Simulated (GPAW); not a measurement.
Set up this calculation in GPAW 26.7.0, as an ASE script.

```yaml
Task: relaxation of the atoms
Functional: LDA
Potentials_or_basis: the program's PAW data sets (release 1.2.1) made for this functional
Cutoff: 450 eV
Basis: pw
k_mesh: 8 × 8 × 1
Occupations: fermi-dirac, width 0.05 eV
Spin: collinear spin, ferromagnetic start
Starting_moments: "[2.0, 2.0, 2.0, 2.0, 2.0, 2.0] μB"
Maxiter: 150
Dipole_layer: yes
Optimizer: BFGS
Fmax: 0.02 eV/Å
Max_steps: 60
```

The structure of Co lies in Co.xyz:

```xyz
6
Lattice="2.4873648738 0.0000000000 0.0000000000 -1.2436824369 2.1541211692 0.0000000000 0.0000000000 0.0000000000 25.2383600000" Properties=species:S:1:pos:R:3 pbc="T T T"
Co     0.0000000000      1.4360807651      7.5000000007
Co     1.2436824369      0.7180404041      9.6117809470
Co     0.0000000000      1.4360807651     11.5632895041
Co     1.2436824369      0.7180404041     13.6750704504
Co     0.0000000000      1.4360807651     15.6265790076
Co     1.2436824369      0.7180404041     17.7383599539
```

The slab is cut from a database's or a generator's crystal, which needn't be the stable form of the element.

The cell isn't the ideal one: the (0 0 1) slab of Co, cut from the database cell, not relaxed.

One way to write it, as run:

run.py

```python
import numpy as np
from ase.io import read, write
from ase.optimize import BFGS
from gpaw import GPAW, PW

atoms = read('Co.xyz')
atoms.set_initial_magnetic_moments([2.0, 2.0, 2.0, 2.0, 2.0, 2.0])
atoms.pbc = (True, True, False)

calc = GPAW(mode=PW(450),
            xc='LDA',
            kpts={'size': (8, 8, 1), 'gamma': True},
            occupations={'name': 'fermi-dirac', 'width': 0.05},
            nbands=53,
            convergence={'density': 1e-05, 'energy': 1e-05},
            maxiter=150,
            poissonsolver={'dipolelayer': 'xy'},
            txt='gpaw.txt')
atoms.calc = calc
opt = BFGS(atoms, trajectory='relax.traj', logfile='-')
done = opt.run(fmax=0.02, steps=60)
calc.write('gs.gpw')
write('result.traj', atoms)
print('Converged:', done)
print('Cell:', atoms.cell.cellpar().round(4))
print('Volume:', round(atoms.get_volume(), 4))
print(atoms.get_scaled_positions().round(5))

v = calc.get_electrostatic_potential().mean(axis=(0, 1))
z = np.arange(len(v)) * atoms.cell[2, 2] / len(v)
ef = calc.get_fermi_level()
np.savetxt('planar.dat', np.c_[z, v], fmt='%.4f')
below, above = np.interp([1.5, atoms.cell[2, 2] - 1.5], z, v) - ef
print(f'Work functions: bottom {below:.4f} eV, top {above:.4f} eV')
print('Dipole moment:', *calc.get_dipole_moment().round(5), 'e A')
```

Potentials or basis: the program's PAW data sets (release 1.2.1) made for this functional, pw.

Run with:

```sh
$ OMP_NUM_THREADS=1 python run.py
```

It gave:

The energy gained by relaxing is 64.4 meV/atom and the ionic steps are 13. The largest force after relaxing is 0.016 eV/Å. The band gap on the k mesh is none (metal or under the smearing width), the net moment is 10.08 μB per cell and the site moments are Co +1.76, +1.69, +1.66 μB. The dipole across the slab is 0.00 e·Å and the work function of the upper face is 5.35 eV. The work function of the lower face is 5.35 eV.

Caveat: the k mesh is coarse (spacing up to 0.36 Å⁻¹), so the values aren't converged; the cutoff is short for stress and forces, so pressures can be off by a GPa or more; each step starts from the last one's moments, so a moment once lost doesn't come back; the real-space grid changes only in steps as the cell moves.

Wall time 25 min on 1 thread of Arm Neoverse V2 (shared host), peak memory 0.25 GiB.
